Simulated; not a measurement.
# LuTe: stress in a strained cell

LuTe is deformed so: zz strain of -1 %. What stress and forces result, by LAPW, PAW and all-electron datasets made for the crystal?

Computed with an electronic-structure code (DFT PBEsol, scalar-relativistic, unless a step's input says otherwise).

### Step 1. The starting structure

It takes space group Fm-3m (No. 225, cubic). The conventional cell has a = 5.961 Å, b = 5.961 Å, c = 5.961 Å, α = 90.00°, β = 90.00°, γ = 90.00°. Lu (site symmetry m-3m) is surrounded by 6 Te at 2.98 Å. Te (site symmetry m-3m) has 6 Lu at 2.98 Å as nearest neighbours.

Coordinates:

```
CELL_PARAMETERS angstrom
0.00000 2.98050 2.98050
2.98050 0.00000 2.98050
2.98050 2.98050 0.00000
ATOMIC_POSITIONS crystal
Lu 0.00000 0.00000 0.00000
Te 0.50000 0.50000 0.50000
```

Atoms are numbered in the order of the input: Lu1, Te2.

### Step 2. After the deformation

Space group Fm-3m before, I4/mmm after.

### Step 3. All-electron LAPW

File input.yaml:

```yaml
crystal:
  lattice:
    - [0.0, 2.9805, 2.950695]
    - [2.9805, 0.0, 2.950695]
    - [2.9805, 2.9805, 0.0]
  atoms:
    - { symbol: Lu, position: [0.0, 0.0, 0.0] }
    - { symbol: Te, position: [0.5, 0.5, 0.5] }
kpoints:
  mp_grid: { grid: [12, 12, 12] }
  band_path:
    path:
      - [0.0, 0.0, 0.0]
      - [0.0, 0.5, 0.5]
      - [0.25, 0.75, 0.5]
      - [0.0, 0.5, 0.0]
      - [0.0, 0.0, 0.0]
      - [0.5, 0.5, 0.0]
      - [0.3775380063, 0.6224619937, 0.0]
      - [-0.3775380063, 0.3775380063, 0.0]
      - [0.0, 0.0, 0.0]
    npoints: 5
scf:
  occupations: { method: fermi_dirac, width: 0.03 }
hamiltonian:
  xc: pbesol
  pseudopotentials: { kind: all_electron, lapw: { basis_error: 0.001 } }
output:
  forces: true
  stress: true
  eigenvalues: true
```

The run is started by

```console
$ dft run input.yaml --threads 1 --pin off --max-ram 3072MiB --backend cpu --events-out ev --progress --plain --runs-dir out
```

The log of the run, shortened:

```text
LAPW: plane waves up to 7.869 Å⁻¹, error target 1.0e-3 eV per atom; small_component_spin mean_spin; Te in spheres of 1.429 Å, 24 of its electrons in bands, Dirac shells []; Lu in spheres of 1.522 Å, 35 of its electrons in bands, Dirac shells []
[...]
Pseudopotentials: kind: all_electron
Pseudopotential: Lu, LAPW, valence charge 35, Koelling and Harmon's equation, gaussian nucleus
Pseudopotential: Te, LAPW, valence charge 24, Koelling and Harmon's equation, gaussian nucleus
Functional definition: PBEsol
[...]
Crystal: 2 atoms, lattice volume = 52.424 Å³
Basis set: ecut = 235.9014133613331 eV, 411 PW (Γ), exchange–correlation at level 2
Bands: 36, of which v1, the nominal top of the filled ones, is band 30 counted from 1 (29 counted from 0)
Symmetry: 16 space group operations
Space group: I4/mmm (ITA 139), of the structure as read, at distance tolerance 3.7e-5 Å
k-points: 163 of 1728
[...]
SCF iter   1: F=—  HF=-580930.374461 eV  |F-HF|=—  |Δ(HF+E_count)|=         —  Δρ=1.30e-2  dr2=1.71e-1  ethr=2.90e-4  ⟨swp⟩=2.9  Hψ=37418  notcnv=0
[...]
the basis was enlarged: its passes take 45.6 KiB over the memory plan, 1 of 1 planned eigensolver slots
[...]
SCF iter  10: F=-580930.303078 eV  HF=-580930.303078 eV  |F-HF|=5.94e-9  |Δ(HF+E_count)|=   2.49e-8  Δρ=5.55e-6  dr2=2.57e-8  ethr=6.74e-10  ⟨swp⟩=2.0  Hψ=17568  notcnv=0
[...]
NSCF: frozen V_eff on 41 k-points
SCF converged after 10 iterations
Free energy (F): -580930.303078 eV
[...]
E sigma→0 (E₀):  -580930.302308 eV
Entropy (-TS):   -0.001538 eV (-0.769 meV/atom)
Fermi energy:    17.115232 eV
[...]
--- Forces (eV/Å), atoms counted from 1 ---
  atom   1  Lu    -0.00000000     0.00000000     0.00000000
  atom   2  Te     0.00000000     0.00000000    -0.00000000
[...]
--- Stress (GPa, compression-positive) ---
       -0.292624       0.000000       0.000000
        0.000000      -0.292624       0.000000
        0.000000       0.000000       1.691847
  P = ⅓ Tr σ = 0.3689 GPa (3.689 kbar)
--- Band table (eV; the first three rows and the last of 163) ---
[...]
```

Wall time 72 s (1 thread of Arm Neoverse V2, shared host); peak memory 0.76 GiB.

In short: pressure 0.37 GPa; no gap.

### Step 4. PAW with frozen cores

File input.yaml:

```yaml
crystal:
  lattice:
    - [0.0, 2.9805, 2.950695]
    - [2.9805, 0.0, 2.950695]
    - [2.9805, 2.9805, 0.0]
  atoms:
    - { symbol: Lu, position: [0.0, 0.0, 0.0] }
    - { symbol: Te, position: [0.5, 0.5, 0.5] }
kpoints:
  mp_grid: { grid: [12, 12, 12] }
scf:
  occupations: { method: fermi_dirac, width: 0.03 }
hamiltonian:
  xc: pbesol
  pseudopotentials: { kind: paw }
output:
  forces: true
  stress: true
  eigenvalues: true
  efg: { contact_densities: true }
  write_density: true
  write_potential: true
  elf: true
  volumetric_format: npy
```

The run is started by

```console
$ dft run input.yaml --threads 1 --pin off --max-ram 3072MiB --backend cpu --events-out ev --progress --plain --runs-dir out
```

The log of the run:

```text
Te, Lu: output.efg is read without spin–orbit coupling, which moves field gradients at and beside such atoms by some per cent and up to a factor of two; PAW files take it under magnetization.noncollinear and magnetization.spin_orbit
Engine: dft
Pseudopotentials: kind: paw
Pseudopotential: Lu, paw, valence charge 25, recommended cutoff 420 eV (normal)
Pseudopotential: Te, paw, valence charge 16, recommended cutoff 420 eV (normal)
[... 1 set-up line as earlier in the session ...]
  exchange = pbesol_x
  correlation = pbesol_c
Crystal: 2 atoms, lattice volume = 52.424 Å³
Basis set: ecut = 420 eV, 989 PW (Γ), exchange–correlation on 60×60×60 points (8 copies of the dense FFT grid, shifted against one another)
Bands: 25, of which v1, the nominal top of the filled ones, is band 21 counted from 1 (20 counted from 0)
[... 2 set-up lines as earlier in the session ...]
k-points: 163 of 1728
Non-local potential: Lu, projectors of the file, l = 0: 3, l = 1: 2, l = 2: 2, l = 3: 3
Non-local potential: Te, projectors of the file, l = 0: 2, l = 1: 2, l = 2: 2, l = 3: 2
PAW form: soft (Blöchl's): semilocal exchange-correlation on the pseudo side does not see the compensation charge
PAW frozen core: Lu, regenerated for the run's functional, and the local potential with it (the file was generated under x = pbe(κ = 0.804, μ = 0.2195149727645171), c = pbe(β = 0.06672455060314922))
PAW frozen core: Te, regenerated for the run's functional, and the local potential with it (the file was generated under x = pbe(κ = 0.804, μ = 0.2195149727645171), c = pbe(β = 0.06672455060314922))
PAW one-centre angular grid: Lu, 590 points (default); XC on 64 Gauss nodes
PAW one-centre angular grid: Te, 590 points (default); XC on 64 Gauss nodes
Initial density: superposition of atomic densities (neutral atoms: chi_scale 0, normalization atom), corrected by the library's trained network
Initial wavefunctions: pseudopotential atomic-orbital guess
Functional: x = pbesol(κ = 0.804, μ = 0.12345679012345678), c = pbesol(β = 0.046)
SCF iter   1: F=—  HF=-21515.221499 eV  |F-HF|=—  |Δ(HF+E_count)|=         —  Δρ=2.57e-3  dr2=4.89e-3  ethr=1.77e-3  ⟨swp⟩=6.9  Hψ=20612  notcnv=0
preconditioner: auto → Kerker (q_TF=auto, 2.619 Å⁻¹)  [metal: Δε(μ)=0.023 eV  Ē_g=8.225 eV  σ=0.030 eV  W_gap=0.19  n_scr=14 (ndim 8)  ℏωp=24.6 eV  f_vac=0.000  D(μ)=0.45/eV (n_scr^D=0)]
SCF iter   2: F=—  HF=-21515.216991 eV  |F-HF|=—  |Δ(HF+E_count)|=   4.51e-3  Δρ=1.58e-3  dr2=1.70e-3  ethr=1.19e-5  ⟨swp⟩=3.5  Hψ=12822  notcnv=0  defer=23
SCF iter   3: F=—  HF=-21515.216116 eV  |F-HF|=—  |Δ(HF+E_count)|=   8.75e-4  Δρ=1.17e-3  dr2=1.16e-3  ethr=4.14e-6  ⟨swp⟩=2.6  Hψ=8038  notcnv=0  defer=23
SCF iter   4: F=—  HF=-21515.215916 eV  |F-HF|=—  |Δ(HF+E_count)|=   2.00e-4  Δρ=6.62e-4  dr2=3.93e-4  ethr=2.83e-6  ⟨swp⟩=1.9  Hψ=4355  notcnv=0  defer=23
SCF iter   5: F=—  HF=-21515.215821 eV  |F-HF|=—  |Δ(HF+E_count)|=   9.46e-5  Δρ=1.71e-4  dr2=1.71e-5  ethr=9.58e-7  ⟨swp⟩=2.0  Hψ=6286  notcnv=0  defer=23
SCF iter   6: F=—  HF=-21515.215809 eV  |F-HF|=—  |Δ(HF+E_count)|=   1.20e-5  Δρ=7.87e-5  dr2=5.74e-6  ethr=4.18e-8  ⟨swp⟩=3.0  Hψ=9762  notcnv=0  defer=23
SCF iter   7: F=—  HF=-21515.215809 eV  |F-HF|=—  |Δ(HF+E_count)|=   5.54e-7  Δρ=1.46e-5  dr2=1.28e-7  ethr=1.40e-8  ⟨swp⟩=2.1  Hψ=7420  notcnv=0  defer=23
SCF iter   8: F=-21515.215809 eV  HF=-21515.215809 eV  |F-HF|=7.38e-9  |Δ(HF+E_count)|=   1.10e-7  Δρ=5.02e-6  dr2=2.24e-8  ethr=2.44e-10  ⟨swp⟩=14.2  Hψ=47573  notcnv=0
SCF 1 converged in 8 iterations: F = -21515.215809 eV  dr2 = 2.24e-8
SCF converged after 8 iterations
Free energy (F): -21515.215809 eV
Harris-Foulkes:  -21515.215809 eV  (|F-HF|=7.38e-9)
Internal energy: -21515.214271 eV  (E = F + TS)
E sigma→0 (E₀):  -21515.215040 eV
Entropy (-TS):   -0.001538 eV (-0.769 meV/atom)
Fermi energy:    15.104504 eV
--- Per-component energies (eV) ---
  E_band       = -187.688170
  E_kinetic    = 603.865850
  E_local      = -7852.486610  (includes V_loc(G=0)·N_el)
  E_nonlocal   = 274.675492
  E_hartree    = 3591.500296
  E_xc         = -342.013494
  E_vxc        = -364.650369  (∫ρ·V_xc dr)
  E_paw        = -11840.935632  (= ΣΔE_a)
  E_vpaw       = -32.103565  (= ΣTr[D̂ρ^β])
  E_aug_tail   = -0.000149  (compensation charges beyond the density's cutoff)
  E_ewald      = -5951.387006
  E_core_change = 1.566983  (= ΣΔE_core)
  E_smearing   = -0.001538  (= −TS)
  E_closure    = -0.000000  (closes the sum)
  Σ components = -21515.215809   (vs F -21515.215809, Δ=0.00e0)
--- Forces (eV/Å), atoms counted from 1 ---
  atom   1  Lu    -0.00000000     0.00000000    -0.00000000
  atom   2  Te     0.00000000     0.00000000     0.00000000
  max |Σ_I F_I| component: 2.37e-29 eV/Å
--- Stress (GPa, compression-positive) ---
       -0.311774       0.000000       0.000000
        0.000000      -0.311774       0.000000
        0.000000       0.000000       1.671845
  P = ⅓ Tr σ = 0.3494 GPa (3.494 kbar)
--- PAW observables at the nuclei: V_zz in 10²¹ V/m², potentials from the cell's mean, atoms counted from 1 ---
  atom   1  Lu V_zz =    -1.917569   η = 0.0000   by run symmetry: allowed
            electrostatic potential = -13870.043585 V   contact ρ = 6955978.070146 e/Å³
  atom   2  Te V_zz =    -1.414186   η = 0.0000   by run symmetry: allowed
            electrostatic potential = -8652.664741 V   contact ρ = 1466614.289697 e/Å³
--- Band table (eV; the first three rows and the last of 163) ---
  k-point 0: bands = ["-42.3463", "-22.9740", "-22.9739", "-22.9429", "-22.9417", "-22.9417", "-13.0439", "-13.0435", "-13.0435", "1.1583", "8.7935", "8.7938", "8.7938", "8.8669", "8.8889", "8.8889", "8.8897", "12.9482", "12.9482", "12.9645", "14.7892", "14.7892", "14.8736", "15.5409", "15.5754"]
  k-point 1: bands = ["-42.3461", "-22.9742", "-22.9740", "-22.9428", "-22.9417", "-22.9416", "-13.0500", "-13.0436", "-13.0435", "1.2316", "8.7895", "8.7971", "8.7972", "8.8680", "8.8873", "8.8876", "8.8893", "12.2831", "12.6394", "12.6525", "14.9373", "14.9484", "15.0106", "15.9220", "15.9659"]
  k-point 2: bands = ["-42.3458", "-22.9746", "-22.9743", "-22.9426", "-22.9415", "-22.9413", "-13.0671", "-13.0435", "-13.0432", "1.4420", "8.7750", "8.8074", "8.8074", "8.8709", "8.8828", "8.8831", "8.8896", "11.1069", "12.0575", "12.0703", "15.0872", "15.2547", "15.2948", "16.8327", "16.8864"]
  k-point 162: bands = ["-42.3439", "-22.9734", "-22.9724", "-22.9438", "-22.9385", "-22.9385", "-13.1186", "-13.0749", "-13.0749", "2.3262", "8.8115", "8.8115", "8.8600", "8.8654", "8.8711", "8.8711", "8.8919", "9.4066", "11.5074", "11.5074", "12.9539", "15.2427", "16.6582", "18.1325", "18.1325"]
```

Run time: 20 s. Hardware: 1 thread of Arm Neoverse V2, shared host; peak memory 0.51 GiB.

In short: pressure 0.35 GPa; no gap; Vzz Lu1 -1.92 (η = 0.00), Te2 -1.41 (η = 0.00) (10²¹ V/m²).

The fields are shown in the conventional cell of this run's space group, carried over from its grid by interpolation.

Density in a lattice plane of the grid's cell (edges 4.22 and 5.90 Å, at 0.000 of the third edge), which holds Lu and Te.

Values in e/Å³, 12 rows by 8 columns:
```
13.07  3.58  0.28  0.09  0.08  0.09  0.28  3.58
 0.65  0.33  0.11  0.07  0.06  0.07  0.11  0.33
 0.28  0.21  0.11  0.06  0.05  0.06  0.11  0.21
 0.66  0.47  0.21  0.09  0.06  0.09  0.21  0.47
 6.86  2.13  0.41  0.14  0.08  0.14  0.41  2.13
17.53  5.84  0.55  0.17  0.09  0.17  0.55  5.84
 6.86  2.13  0.41  0.14  0.08  0.14  0.41  2.13
 0.66  0.47  0.21  0.09  0.06  0.09  0.21  0.47
 0.28  0.21  0.11  0.06  0.05  0.06  0.11  0.21
 0.65  0.33  0.11  0.07  0.06  0.07  0.11  0.33
13.07  3.58  0.28  0.09  0.08  0.09  0.28  3.58
47.47 10.72  0.50  0.10  0.09  0.10  0.50 10.72
```
Columns run along the first of these edges and rows up along the second, over one cell in 8 and 12 even steps from the bottom left corner. Atoms in the plane (fractional): Lu at (0.00, 0.00), Te at (0.00, 0.50).

ELF in the same plane.

Ten even steps from ' ' (0.03) to '@' (0.86):
```
@@@@@@##--    ....::....    --##@@@@
@@@@%%++..    ..........    ..++%%@@
++++--..      ..........      ..--++
....      ..................      ..
======----::......  ......::----====
########**++--..........--++**######
++++****##**++--......--++**##****++
::::==++**##**==::..::==**##**++==::
    ..==++##**==::::::==**##++==..  
::    --++####++--::--++####++--    
    ..==++##**==::::::==**##++==..  
::::==++**##**==::..::==**##**++==::
++++****##**++--......--++**##****++
########**++--..........--++**######
======----::......  ......::----====
....      ..................      ..
++++--..      ..........      ..--++
@@@@%%++..    ..........    ..++%%@@
@@@@@@##--    ....::....    --##@@@@
@@@@@@%%==..  ....::....  ..==%%@@@@
```
Columns run along the first of these edges and rows up along the second, over one cell in 18 and 20 even steps from the bottom left corner. Atoms in the plane (fractional): Lu at (0.00, 0.00), Te at (0.00, 0.50).

Both are smooth fields of the valence electrons: close to the nuclei they are not physical.

The highest ELF values outside the cores: 0.66 beside Te, off the lines to its neighbours, 1.3 Å from Te; 0.66 on the Te–Lu line, 1.3 Å from Te.

### Step 5. Datasets made for this crystal

input.yaml, as its differences from that of step 4:

```diff
@@ -14,3 +14,3 @@
   xc: pbesol
-  pseudopotentials: { kind: paw }
+  pseudopotentials: { kind: all_electron, datasets: crystal }
 output:
@@ -20,5 +20 @@
   efg: { contact_densities: true }
-  write_density: true
-  write_potential: true
-  elf: true
-  volumetric_format: npy
```

The run is started by

```console
$ dft run input.yaml --threads 1 --pin off --max-ram 3072MiB --backend cpu --events-out ev --progress --plain --runs-dir out
```

The log of the run, shortened:

```text
[...]
band count auto-derived: 22 (N_el = 31.0; filled up to band 16; 20 by the electrons, moments and atoms)
Te, Lu: output.efg is read without spin–orbit coupling, which moves field gradients at and beside such atoms by some per cent and up to a factor of two; PAW files take it under magnetization.noncollinear and magnetization.spin_orbit
[...]
[... 1 set-up line as earlier in the session ...]
Pseudopotential: Lu, paw, valence charge 25, recommended cutoff 340 eV (normal), Koelling and Harmon's equation, gaussian nucleus
Pseudopotential: Te, paw, valence charge 16, recommended cutoff 340 eV (normal), Koelling and Harmon's equation, gaussian nucleus
[... 1 set-up line as earlier in the session ...]
[...]
Crystal: 2 atoms, lattice volume = 52.424 Å³
Basis set: ecut = 340 eV, 733 PW (Γ), exchange–correlation on 54×54×54 points (8 copies of the dense FFT grid, shifted against one another)
[...]
--- Stress (GPa, compression-positive) ---
       -0.294958       0.000000       0.000000
        0.000000      -0.294958       0.000000
        0.000000       0.000000       1.689377
  P = ⅓ Tr σ = 0.3665 GPa (3.665 kbar)
  It holds what live shells' own plane waves past their cutoff add
--- PAW observables at the nuclei: V_zz in 10²¹ V/m², potentials from the cell's mean, atoms counted from 1 ---
  atom   1  Lu V_zz =    -2.068594   η = 0.0000   by run symmetry: allowed
            electrostatic potential = -13867.378777 V   contact ρ = 6952857.116166 e/Å³
  atom   2  Te V_zz =    -1.403618   η = 0.0000   by run symmetry: allowed
            electrostatic potential = -8650.661676 V   contact ρ = 1466440.024754 e/Å³
--- Band table (eV; the first three rows and the last of 163) ---
  k-point 0: bands = ["-40.3392", "-11.0356", "-11.0350", "-11.0350", "3.1700", "10.7941", "10.7945", "10.7945", "10.8672", "10.8892", "10.8892", "10.8900", "14.9592", "14.9592", "14.9754", "16.8000", "16.8000", "16.8844", "17.5516", "17.5861"]
[...]
```

It took 59 s on 1 thread of Arm Neoverse V2, shared host; peak memory 1.4 GiB.

This run gives: pressure 0.37 GPa; no gap; Vzz Lu1 -2.07 (η = 0.00), Te2 -1.40 (η = 0.00) (10²¹ V/m²).

### Step 6. Stress and forces compared

Stress (GPa, compression positive):

```csv
method,xx,yy,zz,yz,xz,xy
LAPW,-0.29,-0.29,1.69,0.00,0.00,0.00
PAW,-0.31,-0.31,1.67,0.00,0.00,0.00
crystal datasets,-0.29,-0.29,1.69,0.00,0.00,0.00
```

| method | pressure (GPa) | Vzz Lu1 (10²¹ V/m²) | Vzz Te2 (10²¹ V/m²) | SCF cycles, all passes |
| --- | --- | --- | --- | --- |
| LAPW | 0.37 | – | – | 10 |
| PAW | 0.35 | -1.92 | -1.41 | 8 |
| crystal datasets | 0.37 | -2.07 | -1.40 | 10 |

### Step 7. Summary of results

```
                                 quantity                                           value
                                 pressure  LAPW 0.37, PAW 0.35, crystal datasets 0.37 GPa
largest shear or deviatoric stress (LAPW)                                        1.32 GPa
```

In words: The largest part of the stress beyond the pressure is 1.32 GPa in size, in the zz component; the atoms are carried along and not relaxed. No run of the undeformed cell stands beside it, so the pressure holds what the given cell had before the change. PAW: stress within 0.02 GPa of LAPW. Crystal datasets: stress within 0.01 GPa of LAPW. Spin-orbit coupling is left out, though the cell holds Lu; in elements this heavy it can shift bands and gaps by tenths of an eV.
